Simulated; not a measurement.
# GeP2H (quartet): CAM-B3LYP, wB97M-V, B2PLYP, RPA-PBE over vertical spin and charge gaps and displaced geometries, cc-pVDZ

How well do these functionals follow the top wave-function level for GeP2H (quartet) over vertical spin and charge gaps and displaced geometries?

Computed with an electronic-structure code, Gaussian basis. Level: cc-pVDZ, all electrons in the functionals, frozen cores in the correlation of double hybrids and RPA.

To be run: CAM-B3LYP, wB97M-V, B2PLYP, RPA-PBE, at charge 0, quartet; charge 0, doublet; charge 0, sextet; charge 1, triplet; charge 1, quintet; displaced geometry v1; displaced geometry v2 (not every functional at every point).

28 further runs of the same task are left out: 5 for a known fault of the program, 12 that didn't finish, 11 set aside as unsound or not needed. Runs told in other sessions of the task aren't counted.

## (1) What is computed

The geometry is a PBE0/def2-TZVP stationary point (not a proven minimum). No spin-orbit coupling is included. The filled d shell of Ge may be among the frozen orbitals whatever the setting's name suggests.

4 atoms, charge 0, spin multiplicity 4.

Atoms are counted from 1 here; the program's logs count them from 0.

Bond lengths: Ge1–P2 2.289 Å, P2–P3 2.054 Å, P3–H4 1.427 Å. Angles: Ge1–P2–P3 112.1°, P2–P3–H4 94.2°.

No dispersion term is added; wB97M-V holds VV10 nonlocal correlation.

The geometry shown and the zero of energy belong to the point charge 0, quartet. The yardstick, UCCSD(T), and other wave-function levels (R restricted, U unrestricted, valence and pair active spaces) come from earlier runs.

## (2) CAM-B3LYP, charge 0, quartet

Contents of in.yaml:

```yaml
crystal:
  periodic: [false, false, false]
  atoms:
    - {symbol: Ge, position_ang: [0.000000, -0.153216, 1.323318]}
    - {symbol: P, position_ang: [0.000000, 0.855685, -0.731683]}
    - {symbol: P, position_ang: [0.000000, -0.512012, -2.264712]}
    - {symbol: H, position_ang: [0.000000, 0.480978, -3.290095]}
basis:
  gaussian: {orbitals: cc-pVDZ}
magnetization: {spin_polarized: true, initial_magnetization: 3}
hamiltonian: {xc: {name: CAM-B3LYP}}
```

Run with:

```sh
> dft run in.yaml --threads 1 --pin off --events-out ev --progress --plain --max-ram 2393MiB
```

Log, shortened:

```text
Functional definition: CAM-B3LYP
  name "CAM-B3LYP"
  cite "Yanai, Tew & Handy, Chem. Phys. Lett. 393, 51 (2004) doi:10.1016/j.cplett.2004.06.011"
  cite "Iikura, Tsuneda, Yanai & Hirao, J. Chem. Phys. 115, 3540 (2001) doi:10.1063/1.1383587"
  cite "Becke, Phys. Rev. A 38, 3098 (1988) doi:10.1103/PhysRevA.38.3098"
  cite "Lee, Yang & Parr, Phys. Rev. B 37, 785 (1988) doi:10.1103/PhysRevB.37.785"
  cite "Vosko, Wilk & Nusair, Can. J. Phys. 58, 1200 (1980) doi:10.1139/p80-159"
[...]
  # Exact exchange under (alpha + beta erf(omega r))/r, Becke's under what is left of 1/r.
[...]
758 factors; integrals over basis functions are off by at most 1.2e-3 eV
228 factors; integrals over basis functions are off by at most 1.0e-5 eV
[...]
mean field -75111.88519705 eV, -2760.3108683271 hartree, gradient 4.1e-5 eV, S^2 3.788997; 4 other end points of the search recorded, 0 dependent functions left out
reference -75111.88530516 eV, -2760.3108723002 hartree; 33, 30 occupied and 35, 38 virtual orbitals, 758 factors
Total energy: -75111.88530516 eV, -2760.3108723002 hartree
```

Run time: 9.5 s. Hardware: 1 thread of Arm Neoverse V1, shared host.

From the report: ⟨S²⟩ of the determinant 3.789 (pure quartet: 3.75).

## (3) CAM-B3LYP, charge 0, doublet

in.yaml: that of step 2 with these lines changed.

```diff
@@ -9,3 +9,3 @@
   gaussian: {orbitals: cc-pVDZ}
-magnetization: {spin_polarized: true, initial_magnetization: 3}
+magnetization: {spin_polarized: true, initial_magnetization: 1}
 hamiltonian: {xc: {name: CAM-B3LYP}}
```

The command is unchanged.

Log, shortened:

```text
Functional definition: CAM-B3LYP
  name "CAM-B3LYP"
  cite "Yanai, Tew & Handy, Chem. Phys. Lett. 393, 51 (2004) doi:10.1016/j.cplett.2004.06.011"
  cite "Iikura, Tsuneda, Yanai & Hirao, J. Chem. Phys. 115, 3540 (2001) doi:10.1063/1.1383587"
  cite "Becke, Phys. Rev. A 38, 3098 (1988) doi:10.1103/PhysRevA.38.3098"
  cite "Lee, Yang & Parr, Phys. Rev. B 37, 785 (1988) doi:10.1103/PhysRevB.37.785"
[...]
758 factors; integrals over basis functions are off by at most 1.2e-3 eV
228 factors; integrals over basis functions are off by at most 1.0e-5 eV
[...]
mean field -75113.10256633 eV, -2760.3556058232 hartree, gradient 2.6e-5 eV, S^2 0.838525; 3 other end points of the search recorded, 0 dependent functions left out
reference -75113.10267534 eV, -2760.3556098291 hartree; 32, 31 occupied and 36, 37 virtual orbitals, 758 factors
Total energy: -75113.10267534 eV, -2760.3556098291 hartree
```

It took 10 s on 1 thread of Arm Neoverse V1, shared host.

From the report: ⟨S²⟩ of the determinant 0.839 (pure doublet: 0.75).

From charge 0, quartet: -117.5 kJ/mol.

## (4) CAM-B3LYP, charge 1, triplet

in.yaml: that of step 3 with these lines changed.

```diff
@@ -9,3 +9,4 @@
   gaussian: {orbitals: cc-pVDZ}
-magnetization: {spin_polarized: true, initial_magnetization: 1}
+total_charge: 1
+magnetization: {spin_polarized: true, initial_magnetization: 2}
 hamiltonian: {xc: {name: CAM-B3LYP}}
```

Same command.

Log, shortened:

```text
Functional definition: CAM-B3LYP
  name "CAM-B3LYP"
  cite "Yanai, Tew & Handy, Chem. Phys. Lett. 393, 51 (2004) doi:10.1016/j.cplett.2004.06.011"
  cite "Iikura, Tsuneda, Yanai & Hirao, J. Chem. Phys. 115, 3540 (2001) doi:10.1063/1.1383587"
  cite "Becke, Phys. Rev. A 38, 3098 (1988) doi:10.1103/PhysRevA.38.3098"
  cite "Lee, Yang & Parr, Phys. Rev. B 37, 785 (1988) doi:10.1103/PhysRevB.37.785"
[...]
758 factors; integrals over basis functions are off by at most 1.2e-3 eV
228 factors; integrals over basis functions are off by at most 1.0e-5 eV
[...]
mean field -75104.77558419 eV, -2760.0495948737 hartree, gradient 1.5e-5 eV, S^2 2.084219; 4 other end points of the search recorded, 0 dependent functions left out
reference -75104.77569161 eV, -2760.0495988211 hartree; 32, 30 occupied and 36, 38 virtual orbitals, 758 factors
Total energy: -75104.77569161 eV, -2760.0495988211 hartree
```

It took 9.5 s on 1 thread of Arm Neoverse V1, shared host.

From the report: ⟨S²⟩ of the determinant 2.084 (pure triplet: 2.00).

From charge 0, quartet: +686.0 kJ/mol.

## (5) CAM-B3LYP, charge 1, quintet

in.yaml: that of step 4 with these lines changed.

```diff
@@ -10,3 +10,3 @@
 total_charge: 1
-magnetization: {spin_polarized: true, initial_magnetization: 2}
+magnetization: {spin_polarized: true, initial_magnetization: 4}
 hamiltonian: {xc: {name: CAM-B3LYP}}
```

The command is unchanged.

Log, shortened:

```text
Functional definition: CAM-B3LYP
  name "CAM-B3LYP"
  cite "Yanai, Tew & Handy, Chem. Phys. Lett. 393, 51 (2004) doi:10.1016/j.cplett.2004.06.011"
  cite "Iikura, Tsuneda, Yanai & Hirao, J. Chem. Phys. 115, 3540 (2001) doi:10.1063/1.1383587"
  cite "Becke, Phys. Rev. A 38, 3098 (1988) doi:10.1103/PhysRevA.38.3098"
  cite "Lee, Yang & Parr, Phys. Rev. B 37, 785 (1988) doi:10.1103/PhysRevB.37.785"
[...]
758 factors; integrals over basis functions are off by at most 1.2e-3 eV
228 factors; integrals over basis functions are off by at most 1.0e-5 eV
[...]
mean field -75102.63964232 eV, -2759.9711004579 hartree, gradient 1.7e-5 eV, S^2 6.009999; 6 other end points of the search recorded, 0 dependent functions left out
reference -75102.63975066 eV, -2759.9711044393 hartree; 33, 29 occupied and 35, 39 virtual orbitals, 758 factors
Total energy: -75102.63975066 eV, -2759.9711044393 hartree
```

It took 17 s on 1 thread of Arm Neoverse V1, shared host.

From the report: ⟨S²⟩ of the determinant 6.010 (pure quintet: 6.00).

From charge 0, quartet: +892.1 kJ/mol.

## (6) CAM-B3LYP, displaced geometry v2

Contents of in.yaml:

```yaml
crystal:
  periodic: [false, false, false]
  atoms:
    - {symbol: Ge, position_ang: [0.057860, -0.149046, 1.319729]}
    - {symbol: P, position_ang: [-0.107014, 0.868229, -0.723678]}
    - {symbol: P, position_ang: [-0.030394, -0.531892, -2.264887]}
    - {symbol: H, position_ang: [0.052715, 0.405829, -3.272056]}
basis:
  gaussian: {orbitals: cc-pVDZ}
magnetization: {spin_polarized: true, initial_magnetization: 3}
hamiltonian: {xc: {name: CAM-B3LYP}}
```

The command is unchanged.

Log, shortened:

```text
Functional definition: CAM-B3LYP
  name "CAM-B3LYP"
  cite "Yanai, Tew & Handy, Chem. Phys. Lett. 393, 51 (2004) doi:10.1016/j.cplett.2004.06.011"
  cite "Iikura, Tsuneda, Yanai & Hirao, J. Chem. Phys. 115, 3540 (2001) doi:10.1063/1.1383587"
  cite "Becke, Phys. Rev. A 38, 3098 (1988) doi:10.1103/PhysRevA.38.3098"
  cite "Lee, Yang & Parr, Phys. Rev. B 37, 785 (1988) doi:10.1103/PhysRevB.37.785"
[...]
758 factors; integrals over basis functions are off by at most 1.1e-3 eV
228 factors; integrals over basis functions are off by at most 1.1e-5 eV
[...]
mean field -75111.85650023 eV, -2760.3098137384 hartree, gradient 4.0e-5 eV, S^2 3.788155; 6 other end points of the search recorded, 0 dependent functions left out
reference -75111.85660775 eV, -2760.3098176899 hartree; 33, 30 occupied and 35, 38 virtual orbitals, 758 factors
Total energy: -75111.85660775 eV, -2760.3098176899 hartree
```

Wall time 10 s (1 thread of Arm Neoverse V1, shared host).

From the report: ⟨S²⟩ of the determinant 3.788 (pure quartet: 3.75).

From charge 0, quartet: +2.8 kJ/mol.

## (7) wB97M-V, charge 0, quartet

Contents of in.yaml:

```yaml
crystal:
  periodic: [false, false, false]
  atoms:
    - {symbol: Ge, position_ang: [0.000000, -0.153216, 1.323318]}
    - {symbol: P, position_ang: [0.000000, 0.855685, -0.731683]}
    - {symbol: P, position_ang: [0.000000, -0.512012, -2.264712]}
    - {symbol: H, position_ang: [0.000000, 0.480978, -3.290095]}
basis:
  gaussian: {orbitals: cc-pVDZ}
magnetization: {spin_polarized: true, initial_magnetization: 3}
hamiltonian: {xc: {name: wB97M-V}}
output: {orbitals: {seedname: orbitals}}
```

Launched as before.

Log, shortened:

```text
Functional definition: wB97M-V
  name "wB97M-V"
  cite "Mardirossian & Head-Gordon, J. Chem. Phys. 144, 214110 (2016) doi:10.1063/1.4952647"
  cite "Becke, J. Chem. Phys. 107, 8554 (1997) doi:10.1063/1.475007"
  cite "Vydrov & Van Voorhis, J. Chem. Phys. 133, 244103 (2010) doi:10.1063/1.3521275"
  # Of w^i u^j: cxij and so on, Table III.
[...]
  gx(w, u) = 1 - cx + cx01*u + cx10*w
[...]
758 factors; integrals over basis functions are off by at most 1.2e-3 eV
204 factors; integrals over basis functions are off by at most 6.9e-6 eV
[...]
mean field -75104.21260089 eV, -2760.0289056192 hartree, gradient 6.0e-6 eV, S^2 3.782567; 4 other end points of the search recorded, 0 dependent functions left out
reference -75104.21263423 eV, -2760.0289068442 hartree; 33, 30 occupied and 35, 38 virtual orbitals, 758 factors
Total energy: -75104.21263423 eV, -2760.0289068442 hartree
```

It took 36 s on 1 thread of Arm Neoverse V1, shared host; peak memory 0.32 GiB.

From the report: ⟨S²⟩ of the determinant 3.783 (pure quartet: 3.75).

## (8) wB97M-V, charge 0, doublet

in.yaml: that of step 7 with these lines changed.

```diff
@@ -9,4 +9,4 @@
   gaussian: {orbitals: cc-pVDZ}
-magnetization: {spin_polarized: true, initial_magnetization: 3}
+magnetization: {spin_polarized: true, initial_magnetization: 1}
 hamiltonian: {xc: {name: wB97M-V}}
-output: {orbitals: {seedname: orbitals}}
+output: {forces: true, orbitals: {seedname: orbitals}}
```

Same command.

Log:

```text
Functional definition: wB97M-V
  name "wB97M-V"
  cite "Mardirossian & Head-Gordon, J. Chem. Phys. 144, 214110 (2016) doi:10.1063/1.4952647"
  cite "Becke, J. Chem. Phys. 107, 8554 (1997) doi:10.1063/1.475007"
  cite "Vydrov & Van Voorhis, J. Chem. Phys. 133, 244103 (2010) doi:10.1063/1.3521275"
  # Of w^i u^j: cxij and so on, Table III.
  parameter omega = 0.3/bohr
  parameter cx = 0.15
  parameter cx01 = 1.007
  parameter cx10 = 0.259
  parameter css00 = 0.443
  parameter css04 = -1.437
  parameter css10 = -4.535
  parameter css20 = -3.390
  parameter css43 = 4.278
  parameter cos00 = 1.000
  parameter cos10 = 1.358
  parameter cos20 = 2.924
  parameter cos21 = -8.812
  parameter cos60 = -1.390
  parameter cos61 = 9.142
  parameter b = 6.0
  parameter c = 0.01
  gx(w, u) = 1 - cx + cx01*u + cx10*w
  gss(w, u) = css00 + css04*u^4 + css10*w + css20*w^2 + css43*w^4*u^3
  gos(w, u) = cos00 + cos10*w + (cos20 + cos21*u)*w^2 + (cos60 + cos61*u)*w^6
  exchange = spin_sum(e_x_unif_sr(omega)*gx(b97_w, b97_u_x)) + cx*exact_x_sr(omega) + exact_x_lr(omega)
  correlation = spin_sum(e_c_pw_mod_same_spin*gss(b97_w, b97_u_same))
      + integral(e_c_pw_mod_opposite_spin*gos(b97_w_opposite, b97_u_opposite)) + vv10(b, c)
758 factors; integrals over basis functions are off by at most 1.2e-3 eV
204 factors; integrals over basis functions are off by at most 6.9e-6 eV
mean field evaluation 1: about -75103.7690 eV, gradient 1.2e1 eV
mean field evaluation 2: about -75103.4032 eV, gradient 1.6e1 eV
mean field evaluation 4: about -75105.4261 eV, gradient 9.2e-1 eV
mean field evaluation 8: about -75105.5349 eV, gradient 1.6e-1 eV
mean field evaluation 16: about -75105.5373 eV, gradient 6.5e-3 eV
mean field evaluation 32: about -75105.5373 eV, gradient 4.9e-5 eV
mean field -75105.53727056 eV, -2760.0775863315 hartree, gradient 1.3e-5 eV, S^2 0.811118; 5 other end points of the search recorded, 0 dependent functions left out
the calculation of the forces begins
reference -75105.53730467 eV, -2760.0775875851 hartree; 32, 31 occupied and 36, 37 virtual orbitals, 758 factors
Total energy: -75105.53730467 eV, -2760.0775875851 hartree
Atom 0 at     0.000000    -0.153216     1.323318 Å, force     0.000000     0.309692    -0.851069 eV/Å
Atom 1 at     0.000000     0.855685    -0.731683 Å, force     0.000000     0.088602     1.078977 eV/Å
Atom 2 at     0.000000    -0.512012    -2.264712 Å, force    -0.000000    -0.567936    -0.129931 eV/Å
Atom 3 at     0.000000     0.480978    -3.290095 Å, force    -0.000000     0.169642    -0.097976 eV/Å
Dipole moment:     0.000000    -0.076171     0.235388 e Å
```

Run time: 39 s. Hardware: 1 thread of Arm Neoverse V1, shared host; peak memory 0.33 GiB.

From the report: ⟨S²⟩ of the determinant 0.811 (pure doublet: 0.75).

From charge 0, quartet: -127.8 kJ/mol.

## (9) wB97M-V, charge 0, sextet

in.yaml: that of step 8 with these lines changed.

```diff
@@ -9,4 +9,4 @@
   gaussian: {orbitals: cc-pVDZ}
-magnetization: {spin_polarized: true, initial_magnetization: 1}
+magnetization: {spin_polarized: true, initial_magnetization: 5}
 hamiltonian: {xc: {name: wB97M-V}}
-output: {forces: true, orbitals: {seedname: orbitals}}
+output: {orbitals: {seedname: orbitals}}
```

The command is unchanged.

Log, shortened:

```text
Functional definition: wB97M-V
  name "wB97M-V"
  cite "Mardirossian & Head-Gordon, J. Chem. Phys. 144, 214110 (2016) doi:10.1063/1.4952647"
  cite "Becke, J. Chem. Phys. 107, 8554 (1997) doi:10.1063/1.475007"
  cite "Vydrov & Van Voorhis, J. Chem. Phys. 133, 244103 (2010) doi:10.1063/1.3521275"
  # Of w^i u^j: cxij and so on, Table III.
[...]
  gx(w, u) = 1 - cx + cx01*u + cx10*w
[...]
758 factors; integrals over basis functions are off by at most 1.2e-3 eV
204 factors; integrals over basis functions are off by at most 6.9e-6 eV
[...]
mean field -75101.16659606 eV, -2759.9169670062 hartree, gradient 1.5e-5 eV, S^2 8.757566; 3 other end points of the search recorded, 0 dependent functions left out
reference -75101.16662871 eV, -2759.9169682058 hartree; 34, 29 occupied and 34, 39 virtual orbitals, 758 factors
Total energy: -75101.16662871 eV, -2759.9169682058 hartree
```

Wall time 63 s (1 thread of Arm Neoverse V1, shared host); peak memory 0.34 GiB.

From the report: ⟨S²⟩ of the determinant 8.758 (pure sextet: 8.75).

From charge 0, quartet: +293.9 kJ/mol.

(Continued in part 2 of 3.)
